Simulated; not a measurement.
Program: an electronic-structure code.

Input file:

```yaml
crystal:
  lattice:
    - [5.2786, 0.0, 0.0]
    - [0.0, 5.2786, 0.0]
    - [0.0, 0.0, 22.23755]
  atoms:
    - { symbol: Ca, position: [0.0, 0.0, 0.044969] }
    - { symbol: F, position: [0.27974041, 0.71637983, 0.24373397] }
    - { symbol: F, position: [0.17552139, 0.25956978, 0.25098163] }
    - { symbol: Ca, position: [-0.00969994, 0.49692998, 0.15963418] }
    - { symbol: F, position: [0.25, 0.25, 0.1043123] }
    - { symbol: F, position: [0.25, 0.75, 0.1043123] }
    - { symbol: Ca, position: [0.47339272, 0.00629481, 0.18201334] }
    - { symbol: F, position: [0.75, 0.75, 0.1043123] }
    - { symbol: F, position: [0.75, 0.25, 0.1043123] }
    - { symbol: Ca, position: [0.5, 0.5, 0.044969] }
    - { symbol: F, position: [0.6963015, 0.24353127, 0.23325285] }
    - { symbol: F, position: [0.7784173, 0.66827202, 0.23728728] }
    - { symbol: Ca, position: [-0.05776771, -0.0398855, 0.30280524] }
    - { symbol: F, position: [-0.04048313, 0.91528763, 0.47812508] }
    - { symbol: F, position: [0.08432332, 0.45012541, 0.54100789] }
    - { symbol: Ca, position: [-0.02414211, 0.51425074, 0.43199287] }
    - { symbol: F, position: [0.15960146, 0.25160875, 0.37440277] }
    - { symbol: F, position: [0.25408306, 0.74964126, 0.37544798] }
    - { symbol: Ca, position: [0.48116171, -0.02196292, 0.43814423] }
    - { symbol: F, position: [0.73976435, 0.68583872, 0.36605673] }
    - { symbol: F, position: [0.67521169, 0.16237977, 0.36470087] }
    - { symbol: Ca, position: [0.44203901, 0.46322474, 0.3171883] }
    - { symbol: F, position: [0.61224918, 0.36819648, 0.46816436] }
    - { symbol: F, position: [0.51000096, 0.93192702, 0.54376831] }
    - { symbol: Ca, position: [-0.19585817, 0.16828151, 0.55820442] }
basis:
  ecutwfc: 420.0
kpoints:
  mp_grid: { grid: [2, 2, 1] }
hamiltonian:
  xc: pbesol
  pseudopotentials: { kind: paw, paw: { folder: soft_1 } }
scf:
  occupations: { method: fermi_dirac, width: 0.02 }
  lower_state_search: "off"
  max_iter: 65
md:
  timestep: 3.0
  n_steps: 25
  ensemble: berendsen
  temperature: 2400.0
  initial_velocities: maxwell_boltzmann
  seed: 178748
  nose_hoover: { tau: 3.0, chain_length: 1 }
  constraints: [{ sites: [0, 4, 5, 7, 8, 9] }]
```

Run as:

```bash
$ dft run input.yaml --threads 2 --pin off --max-ram 5120MiB --backend cpu --events-out ev --progress --plain --runs-dir out
```

Task: What happens when this is run?

Result: The input was rejected before any iteration.

```
Error: YAML parse error: error: line 46 column 13: unknown variant `berendsen`, expected one of nve, nve_milne, nvt_langevin, nvt_nose_hoover, npt_langevin
  --> <input>:46:13
   |
44 |   timestep: 3.0
45 |   n_steps: 25
46 |   ensemble: berendsen
   |             ^ unknown variant `berendsen`, expected one of nve, nve_milne, nvt_langevin, nvt_nose_hoover, npt_langevin
47 |   temperature: 2400.0
48 |   initial_velocities: maxwell_boltzmann
```

Cost: the PBEsol dynamics run behind this (25 atoms in its input) lasted 0.02 s of wall time on 2 threads of Arm Neoverse V2. The host was shared, so the time is rough. The program was a development build.
